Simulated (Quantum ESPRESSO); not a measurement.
# TePb2S (P4/mmm) in Quantum ESPRESSO: further runs

The runs below take TePb2S through band structure, single point, equation of state, with PBEsol, LDA.

Program: Quantum ESPRESSO 7.5. These are calculated values, not measurements. Logs are shortened: lines on timing, memory, paths and dates and some standing lists are left out, and cuts for length are marked.

### Step 1. The crystal as given

Symmetry: P4/mmm, No. 123, tetragonal system. Conventional cell: a = 4.474 Å, b = 4.474 Å, c = 6.351 Å, α = 90.00°, β = 90.00°, γ = 90.00°. Around Pb (site symmetry 4/mmm) lie 4 S at 3.16 Å and 2 Te at 3.18 Å. Around Pb (site symmetry 4/mmm) lie 4 Te at 3.16 Å and 2 S at 3.18 Å. Around Te (site symmetry 4/mmm) lie 6 Pb at 3.16 to 3.18 Å. S (site symmetry 4/mmm) is surrounded by 6 Pb at 3.16 to 3.18 Å.

The cell comes from a database or a generator and needn't be the stable form of this composition.

### Step 2. Band structure, PBEsol

The input, pw.in:

```
&CONTROL
  calculation = 'scf'
  prefix = 'pwscf'
  outdir = './tmp'
  pseudo_dir = './pseudo'
  tprnfor = .true.
  tstress = .true.
  disk_io = 'low'
/
&SYSTEM
  ibrav = 0
  celldm(1) = 8
  nat = 4
  ntyp = 3
  ecutwfc = 45
  ecutrho = 360
  nbnd = 28
  occupations = 'smearing'
  smearing = 'fd'
  degauss = 0.00367493
/
&ELECTRONS
  conv_thr = 8d-10
  electron_maxstep = 120
  mixing_beta = 0.5
/
ATOMIC_SPECIES
Pb   207.2000 pb_pbesol_v1.uspp.F.UPF
Te   127.6000 te_pbesol_v1.uspp.F.UPF
S     32.0600 s_pbesol_v1.4.uspp.F.UPF
CELL_PARAMETERS alat
  1.0569460257852   0.0000000000000   0.0000000000000
  0.0000000000000   1.0569460257852   0.0000000000000
  0.0000000000000   0.0000000000000   1.5001716034697
ATOMIC_POSITIONS crystal
Pb     0.5000000000    0.5000000000    0.5000000000
Pb     0.0000000000    0.0000000000    0.0000000000
Te     0.5000000000    0.5000000000    0.0000000000
S      0.0000000000    0.0000000000    0.5000000000
K_POINTS automatic
6 6 4 0 0 0
```

The input, bands_first_try.in:

```
&CONTROL
  calculation = 'bands'
  prefix = 'pwscf'
  outdir = './tmp'
  pseudo_dir = './pseudo'
  disk_io = 'low'
  verbosity = 'high'
/
&SYSTEM
  ibrav = 0
  celldm(1) = 8
  nat = 4
  ntyp = 3
  ecutwfc = 45
  ecutrho = 360
  nbnd = 28
  occupations = 'smearing'
  smearing = 'fd'
  degauss = 0.00367493
/
&ELECTRONS
  conv_thr = 1d-08
  electron_maxstep = 120
  mixing_beta = 0.5
  diago_full_acc = .true.
  startingwfc = 'random'
/
ATOMIC_SPECIES
Pb   207.2000 pb_pbesol_v1.uspp.F.UPF
Te   127.6000 te_pbesol_v1.uspp.F.UPF
S     32.0600 s_pbesol_v1.4.uspp.F.UPF
CELL_PARAMETERS alat
  1.0569460257852   0.0000000000000   0.0000000000000
  0.0000000000000   1.0569460257852   0.0000000000000
  0.0000000000000   0.0000000000000   1.5001716034697
ATOMIC_POSITIONS crystal
Pb     0.5000000000    0.5000000000    0.5000000000
Pb     0.0000000000    0.0000000000    0.0000000000
Te     0.5000000000    0.5000000000    0.0000000000
S      0.0000000000    0.0000000000    0.5000000000
K_POINTS crystal
60
 0.0000000000  0.0000000000  0.0000000000 1
 0.0000000000  0.0833333333  0.0000000000 1
 0.0000000000  0.1666666667  0.0000000000 1
 0.0000000000  0.2500000000  0.0000000000 1
 0.0000000000  0.3333333333  0.0000000000 1
 0.0000000000  0.4166666667  0.0000000000 1
 0.0000000000  0.5000000000  0.0000000000 1
 0.0833333333  0.5000000000  0.0000000000 1
 0.1666666667  0.5000000000  0.0000000000 1
 0.2500000000  0.5000000000  0.0000000000 1
 0.3333333333  0.5000000000  0.0000000000 1
 0.4166666667  0.5000000000  0.0000000000 1
 0.5000000000  0.5000000000  0.0000000000 1
 0.4444444444  0.4444444444  0.0000000000 1
 0.3888888889  0.3888888889  0.0000000000 1
 0.3333333333  0.3333333333  0.0000000000 1
 0.2777777778  0.2777777778  0.0000000000 1
 0.2222222222  0.2222222222  0.0000000000 1
 0.1666666667  0.1666666667  0.0000000000 1
 0.1111111111  0.1111111111  0.0000000000 1
 0.0555555556  0.0555555556  0.0000000000 1
 0.0000000000  0.0000000000  0.0000000000 1
 0.0000000000  0.0000000000  0.1250000000 1
 0.0000000000  0.0000000000  0.2500000000 1
 0.0000000000  0.0000000000  0.3750000000 1
 0.0000000000  0.0000000000  0.5000000000 1
 0.0000000000  0.0833333333  0.5000000000 1
 0.0000000000  0.1666666667  0.5000000000 1
 0.0000000000  0.2500000000  0.5000000000 1
 0.0000000000  0.3333333333  0.5000000000 1
 0.0000000000  0.4166666667  0.5000000000 1
 0.0000000000  0.5000000000  0.5000000000 1
 0.0714285714  0.5000000000  0.5000000000 1
 0.1428571429  0.5000000000  0.5000000000 1
 0.2142857143  0.5000000000  0.5000000000 1
 0.2857142857  0.5000000000  0.5000000000 1
 0.3571428571  0.5000000000  0.5000000000 1
 0.4285714286  0.5000000000  0.5000000000 1
 0.5000000000  0.5000000000  0.5000000000 1
 0.4500000000  0.4500000000  0.5000000000 1
 0.4000000000  0.4000000000  0.5000000000 1
 0.3500000000  0.3500000000  0.5000000000 1
 0.3000000000  0.3000000000  0.5000000000 1
 0.2500000000  0.2500000000  0.5000000000 1
 0.2000000000  0.2000000000  0.5000000000 1
 0.1500000000  0.1500000000  0.5000000000 1
 0.1000000000  0.1000000000  0.5000000000 1
 0.0500000000  0.0500000000  0.5000000000 1
 0.0000000000  0.0000000000  0.5000000000 1
 0.0000000000  0.5000000000  0.0000000000 1
 0.0000000000  0.5000000000  0.1000000000 1
 0.0000000000  0.5000000000  0.2000000000 1
 0.0000000000  0.5000000000  0.3000000000 1
 0.0000000000  0.5000000000  0.4000000000 1
 0.0000000000  0.5000000000  0.5000000000 1
 0.5000000000  0.5000000000  0.0000000000 1
 0.5000000000  0.5000000000  0.1250000000 1
 0.5000000000  0.5000000000  0.2500000000 1
 0.5000000000  0.5000000000  0.3750000000 1
 0.5000000000  0.5000000000  0.5000000000 1
```

The input, bands.in:

```
&CONTROL
  calculation = 'bands'
  prefix = 'pwscf'
  outdir = './tmp'
  pseudo_dir = './pseudo'
  disk_io = 'low'
  verbosity = 'high'
/
&SYSTEM
  ibrav = 0
  celldm(1) = 8
  nat = 4
  ntyp = 3
  ecutwfc = 45
  ecutrho = 360
  nbnd = 28
  occupations = 'smearing'
  smearing = 'fd'
  degauss = 0.00367493
/
&ELECTRONS
  conv_thr = 1d-08
  electron_maxstep = 120
  mixing_beta = 0.5
  diago_full_acc = .true.
/
ATOMIC_SPECIES
Pb   207.2000 pb_pbesol_v1.uspp.F.UPF
Te   127.6000 te_pbesol_v1.uspp.F.UPF
S     32.0600 s_pbesol_v1.4.uspp.F.UPF
CELL_PARAMETERS alat
  1.0569460257852   0.0000000000000   0.0000000000000
  0.0000000000000   1.0569460257852   0.0000000000000
  0.0000000000000   0.0000000000000   1.5001716034697
ATOMIC_POSITIONS crystal
Pb     0.5000000000    0.5000000000    0.5000000000
Pb     0.0000000000    0.0000000000    0.0000000000
Te     0.5000000000    0.5000000000    0.0000000000
S      0.0000000000    0.0000000000    0.5000000000
K_POINTS crystal
60
 0.0000000000  0.0000000000  0.0000000000 1
 0.0000000000  0.0833333333  0.0000000000 1
 0.0000000000  0.1666666667  0.0000000000 1
 0.0000000000  0.2500000000  0.0000000000 1
 0.0000000000  0.3333333333  0.0000000000 1
 0.0000000000  0.4166666667  0.0000000000 1
 0.0000000000  0.5000000000  0.0000000000 1
 0.0833333333  0.5000000000  0.0000000000 1
 0.1666666667  0.5000000000  0.0000000000 1
 0.2500000000  0.5000000000  0.0000000000 1
 0.3333333333  0.5000000000  0.0000000000 1
 0.4166666667  0.5000000000  0.0000000000 1
 0.5000000000  0.5000000000  0.0000000000 1
 0.4444444444  0.4444444444  0.0000000000 1
 0.3888888889  0.3888888889  0.0000000000 1
 0.3333333333  0.3333333333  0.0000000000 1
 0.2777777778  0.2777777778  0.0000000000 1
 0.2222222222  0.2222222222  0.0000000000 1
 0.1666666667  0.1666666667  0.0000000000 1
 0.1111111111  0.1111111111  0.0000000000 1
 0.0555555556  0.0555555556  0.0000000000 1
 0.0000000000  0.0000000000  0.0000000000 1
 0.0000000000  0.0000000000  0.1250000000 1
 0.0000000000  0.0000000000  0.2500000000 1
 0.0000000000  0.0000000000  0.3750000000 1
 0.0000000000  0.0000000000  0.5000000000 1
 0.0000000000  0.0833333333  0.5000000000 1
 0.0000000000  0.1666666667  0.5000000000 1
 0.0000000000  0.2500000000  0.5000000000 1
 0.0000000000  0.3333333333  0.5000000000 1
 0.0000000000  0.4166666667  0.5000000000 1
 0.0000000000  0.5000000000  0.5000000000 1
 0.0714285714  0.5000000000  0.5000000000 1
 0.1428571429  0.5000000000  0.5000000000 1
 0.2142857143  0.5000000000  0.5000000000 1
 0.2857142857  0.5000000000  0.5000000000 1
 0.3571428571  0.5000000000  0.5000000000 1
 0.4285714286  0.5000000000  0.5000000000 1
 0.5000000000  0.5000000000  0.5000000000 1
 0.4500000000  0.4500000000  0.5000000000 1
 0.4000000000  0.4000000000  0.5000000000 1
 0.3500000000  0.3500000000  0.5000000000 1
 0.3000000000  0.3000000000  0.5000000000 1
 0.2500000000  0.2500000000  0.5000000000 1
 0.2000000000  0.2000000000  0.5000000000 1
 0.1500000000  0.1500000000  0.5000000000 1
 0.1000000000  0.1000000000  0.5000000000 1
 0.0500000000  0.0500000000  0.5000000000 1
 0.0000000000  0.0000000000  0.5000000000 1
 0.0000000000  0.5000000000  0.0000000000 1
 0.0000000000  0.5000000000  0.1000000000 1
 0.0000000000  0.5000000000  0.2000000000 1
 0.0000000000  0.5000000000  0.3000000000 1
 0.0000000000  0.5000000000  0.4000000000 1
 0.0000000000  0.5000000000  0.5000000000 1
 0.5000000000  0.5000000000  0.0000000000 1
 0.5000000000  0.5000000000  0.1250000000 1
 0.5000000000  0.5000000000  0.2500000000 1
 0.5000000000  0.5000000000  0.3750000000 1
 0.5000000000  0.5000000000  0.5000000000 1
```

Potentials or basis: GBRV 1.5 PBEsol.

On the command line:

```console
OMP_NUM_THREADS=1 mpirun -n 2 pw.x -nk 2 -in pw.in > pw.out
OMP_NUM_THREADS=1 mpirun -n 2 pw.x -nk 2 -in bands_first_try.in > bands_first_try.out
OMP_NUM_THREADS=1 mpirun -n 2 pw.x -nk 2 -in bands.in > bands.out
```

pw.out:

```text
This program is part of the open-source Quantum ESPRESSO suite
     for quantum simulation of materials; please cite
         "P. Giannozzi et al., J. Phys.:Condens. Matter 21 395502 (2009);
         "P. Giannozzi et al., J. Phys.:Condens. Matter 29 465901 (2017);
         "P. Giannozzi et al., J. Chem. Phys. 152 154105 (2020);
     in publications or presentations arising from this work. More details at

     Message from routine setup:
     using ibrav=0 with symmetry is DISCOURAGED, use correct ibrav instead

     K-points division:     npool     =       2
     Subspace diagonalization in iterative solution of the eigenvalue problem:
     a serial algorithm will be used

     G-vector sticks info
     --------------------
     sticks:   dense  smooth     PW     G-vecs:    dense   smooth      PW
     Sum        2053    1033    293                99045    35003    5535

     Using Slab Decomposition

     bravais-lattice index     =            0
     lattice parameter (alat)  =       8.0000  a.u.
     unit-cell volume          =     858.0578 (a.u.)^3
     number of atoms/cell      =            4
     number of atomic types    =            3
     number of electrons       =        40.00
     number of Kohn-Sham states=           28
     kinetic-energy cutoff     =      45.0000  Ry
     charge density cutoff     =     360.0000  Ry
     scf convergence threshold =      8.0E-10
     mixing beta               =       0.5000
     number of iterations used =            8  plain     mixing
     Exchange-correlation= SLA  PW   PSX  PSC
                           (   1   4  10   8   0   0   0)

     celldm(1)=   8.000000  celldm(2)=   0.000000  celldm(3)=   0.000000
     celldm(4)=   0.000000  celldm(5)=   0.000000  celldm(6)=   0.000000

     crystal axes: (cart. coord. in units of alat)
               a(1) = (   1.056946   0.000000   0.000000 )
               a(2) = (   0.000000   1.056946   0.000000 )
               a(3) = (   0.000000   0.000000   1.500172 )

     reciprocal axes: (cart. coord. in units 2 pi/alat)
               b(1) = (  0.946122  0.000000  0.000000 )
               b(2) = (  0.000000  0.946122  0.000000 )
               b(3) = (  0.000000  0.000000  0.666590 )

     PseudoPot. # 1 for Pb read from file:
     pb_pbesol_v1.uspp.F.UPF
     Pseudo is Ultrasoft + core correction, Zval = 14.0
     Generated by new atomic code, or converted to UPF format
     Using radial grid of  899 points,  6 beta functions with:
                l(1) =   0
                l(2) =   0
[... 50 lines left out ...]
                       cart. coord. in units 2pi/alat
        k(    1) = (   0.0000000   0.0000000   0.0000000), wk =   0.0138889
        k(    2) = (   0.0000000   0.0000000   0.1666476), wk =   0.0277778
        k(    3) = (   0.0000000   0.0000000  -0.3332952), wk =   0.0138889
        k(    4) = (   0.0000000   0.1576870   0.0000000), wk =   0.0555556
        k(    5) = (   0.0000000   0.1576870   0.1666476), wk =   0.1111111
        k(    6) = (   0.0000000   0.1576870  -0.3332952), wk =   0.0555556
[... 22 lines left out ...]
        k(   29) = (  -0.4730611  -0.4730611   0.1666476), wk =   0.0277778
        k(   30) = (  -0.4730611  -0.4730611  -0.3332952), wk =   0.0138889

     Dense  grid:    99045 G-vectors     FFT dimensions: (  54,  54,  75)

     Smooth grid:    35003 G-vectors     FFT dimensions: (  40,  40,  54)

     Check: negative core charge=   -0.000001

     Initial potential from superposition of free atoms

     starting charge      39.9955, renormalised to      40.0000

     negative rho (up, down):  3.266E-02 0.000E+00
     Starting wfcs are   26 randomized atomic wfcs +    2 random wfcs

     Self-consistent Calculation

     iteration #  1     ecut=    45.00 Ry     beta= 0.50
     Davidson diagonalization with overlap
     ethr =  1.00E-02,  avg # of iterations =  4.2

     Threshold (ethr) on eigenvalues was too large:
     Diagonalizing with lowered threshold

     Davidson diagonalization with overlap
     ethr =  4.90E-04,  avg # of iterations =  1.3

     negative rho (up, down):  3.108E-02 0.000E+00
[... 94 lines left out ...]
     iteration # 12     ecut=    45.00 Ry     beta= 0.50
     Davidson diagonalization with overlap
     ethr =  2.09E-12,  avg # of iterations =  8.2

     negative rho (up, down):  3.150E-02 0.000E+00

     End of self-consistent calculation

          k = 0.0000 0.0000 0.0000 (  4341 PWs)   bands (ev):

    -9.8094  -9.7439  -9.7410  -9.7410  -9.7187  -9.7068  -9.7064  -9.7050
    -9.6723  -9.6723  -5.3586  -3.9656  -0.3725   1.1002   2.5500   4.2025
     4.2025   5.4766   5.4766   5.5044  10.5093  11.0507  11.2345  11.2345
    12.3730  12.3730  13.0242  13.3192
[... 178 lines left out ...]
    -9.7688  -9.7677  -9.7506  -9.7444  -9.7399  -9.7131  -9.6831  -9.6827
    -9.6803  -9.6709  -4.2919  -3.4967  -1.1402  -1.0572   3.4233   3.5697
     3.9487   4.0967   6.0809   6.6264   8.4547   8.6420  10.4868  10.6711
    11.9163  12.3140  14.0522  14.1153

          k =-0.4731-0.4731 0.0000 (  4400 PWs)   bands (ev):

    -9.8193  -9.7674  -9.7500  -9.7500  -9.7329  -9.7084  -9.6756  -9.6756
    -9.6756  -9.6669  -4.2766  -3.5074  -0.5273  -0.1174   2.4894   2.4894
     4.0170   4.2478   4.2478   4.4163  10.5789  10.5789  11.4373  11.5519
    11.5519  12.9580  13.5979  13.5979

          k =-0.4731-0.4731 0.1666 (  4404 PWs)   bands (ev):

    -9.8048  -9.7628  -9.7470  -9.7470  -9.7431  -9.7084  -9.6791  -9.6791
    -9.6771  -9.6669  -4.2538  -3.4390  -0.7280  -0.5442   2.6503   2.6503
     3.9671   3.9671   5.0655   5.1090  10.1521  10.7311  10.7311  10.9665
    12.0910  12.0910  13.5062  13.5062

          k =-0.4731-0.4731-0.3333 (  4400 PWs)   bands (ev):

    -9.7784  -9.7653  -9.7579  -9.7438  -9.7438  -9.7084  -9.6828  -9.6828
    -9.6788  -9.6669  -4.2298  -3.3596  -0.9086  -0.9043   2.9094   2.9094
     3.5973   3.5973   6.1050   6.6825   8.7474   8.8142  10.8558  10.8558
    12.8147  12.8147  14.0385  14.0385

     the Fermi energy is     7.0808 ev

!    total energy              =    -378.32676178 Ry
     estimated scf accuracy    <          8.9E-12 Ry
     smearing contrib. (-TS)   =      -0.00013867 Ry
     internal energy E=F+TS    =    -378.32662311 Ry

     The total energy is F=E-TS. E is the sum of the following terms:
     one-electron contribution =     -90.59514249 Ry
     hartree contribution      =      69.19251682 Ry
     xc contribution           =    -148.65229054 Ry
     ewald contribution        =    -208.27170690 Ry

     convergence has been achieved in  12 iterations

     negative rho (up, down):  3.150E-02 0.000E+00

     Forces acting on atoms (cartesian axes, Ry/au):

     atom    1 type  1   force =     0.00000000    0.00000000    0.00000000
     atom    2 type  1   force =     0.00000000    0.00000000    0.00000000
     atom    3 type  2   force =     0.00000000    0.00000000    0.00000000
     atom    4 type  3   force =     0.00000000    0.00000000    0.00000000

     Total force =     0.000000     Total SCF correction =     0.000000

     Computing stress (Cartesian axis) and pressure

     negative rho (up, down):  3.150E-02 0.000E+00
          total   stress  (Ry/bohr**3)                   (kbar)     P=      -28.51
  -0.00019720   0.00000000   0.00000000          -29.01        0.00        0.00
   0.00000000  -0.00019720   0.00000000            0.00      -29.01        0.00
   0.00000000   0.00000000  -0.00018711            0.00        0.00      -27.52

=------------------------------------------------------------------------------=
   JOB DONE.
=------------------------------------------------------------------------------=
```

Wall time 2.5 min (2 MPI ranks of Intel Xeon Platinum 8488C (Sapphire Rapids), shared host); peak memory 0.56 GiB.

What came out:

```
Free energy             : -5147.3978 eV
Pressure                : -2.9 GPa
Band gap on the k mesh  : 0.07 eV, direct
Band gap along the path : 0.07 eV, direct
```

Stress tensor (GPa, compression positive):
```
-2.90  0.00  0.00
 0.00 -2.90  0.00
 0.00  0.00 -2.75
```

Levels at the corners of the path, in eV from the valence-band top:
```csv
point,band 16,band 17,band 18,band 19,band 20,band 21,band 22,band 23,band 24,band 25
Γ,-2.84,-2.84,-1.57,-1.57,-1.54,3.46,4.01,4.19,4.19,5.33
X,-2.89,-1.42,-1.16,-0.92,-0.56,1.37,1.49,1.57,2.33,3.38
M,-4.56,-3.03,-2.80,-2.80,-2.63,3.53,3.53,4.39,4.51,4.51
Γ,-2.84,-2.84,-1.57,-1.57,-1.54,3.46,4.01,4.19,4.19,5.33
Z,-2.36,-2.15,-2.15,-1.59,-1.43,2.05,2.58,3.91,3.99,3.99
R,-1.27,-1.16,-0.99,-0.18,0.00,0.07,0.87,1.21,1.25,1.77
A,-4.14,-3.45,-3.45,-0.94,-0.36,1.70,1.77,3.81,3.81,5.77
Z,-2.36,-2.15,-2.15,-1.59,-1.43,2.05,2.58,3.91,3.99,3.99
X,-2.89,-1.42,-1.16,-0.92,-0.56,1.37,1.49,1.57,2.33,3.38
R,-1.27,-1.16,-0.99,-0.18,0.00,0.07,0.87,1.21,1.25,1.77
M,-4.56,-3.03,-2.80,-2.80,-2.63,3.53,3.53,4.39,4.51,4.51
A,-4.14,-3.45,-3.45,-0.94,-0.36,1.70,1.77,3.81,3.81,5.77
```


### Step 3. Single point, LDA, 29.88 Å³/atom

The input, pw.in:

```
&CONTROL
  calculation = 'scf'
  prefix = 'pwscf'
  outdir = './tmp'
  pseudo_dir = './pseudo'
  tstress = .true.
  disk_io = 'nowf'
/
&SYSTEM
  ibrav = 0
  nat = 4
  ntyp = 3
  ecutwfc = 45
  ecutrho = 360
  nbnd = 28
  occupations = 'smearing'
  smearing = 'fd'
  degauss = 0.00367493
/
&ELECTRONS
  conv_thr = 8d-10
  electron_maxstep = 120
  mixing_beta = 0.5
/
ATOMIC_SPECIES
Pb   207.2000 pb_lda_v1.uspp.F.UPF
Te   127.6000 te_lda_v1.uspp.F.UPF
S     32.0600 s_lda_v1.4.uspp.F.UPF
CELL_PARAMETERS angstrom
   4.3831521659    0.0000000000    0.0000000000
   0.0000000000    4.3831521659    0.0000000000
   0.0000000000    0.0000000000    6.2212073773
ATOMIC_POSITIONS crystal
Pb     0.5000000000    0.5000000000    0.5000000000
Pb     0.0000000000    0.0000000000    0.0000000000
Te     0.5000000000    0.5000000000    0.0000000000
S      0.0000000000    0.0000000000    0.5000000000
K_POINTS automatic
6 6 4 0 0 0
```

Potentials or basis: GBRV 1.5 LDA.

On the command line:

```console
OMP_NUM_THREADS=1 mpirun -n 2 pw.x -nk 2 -in pw.in > pw.out
```

Wall time 41 s (2 MPI ranks of Intel Xeon Platinum 8488C (Sapphire Rapids), shared host); peak memory 0.52 GiB.

It converged, with:

| Item | Value |
| --- | --- |
| Free energy | -5153.7629 eV |
| Pressure | -1.8 GPa |
| Band gap on the k mesh | 0.17 eV, direct |

Caveat: spin-orbit coupling is left out, which as a rule narrows the gap of such compounds by several tenths of an eV.

[end of part 1 of 2]
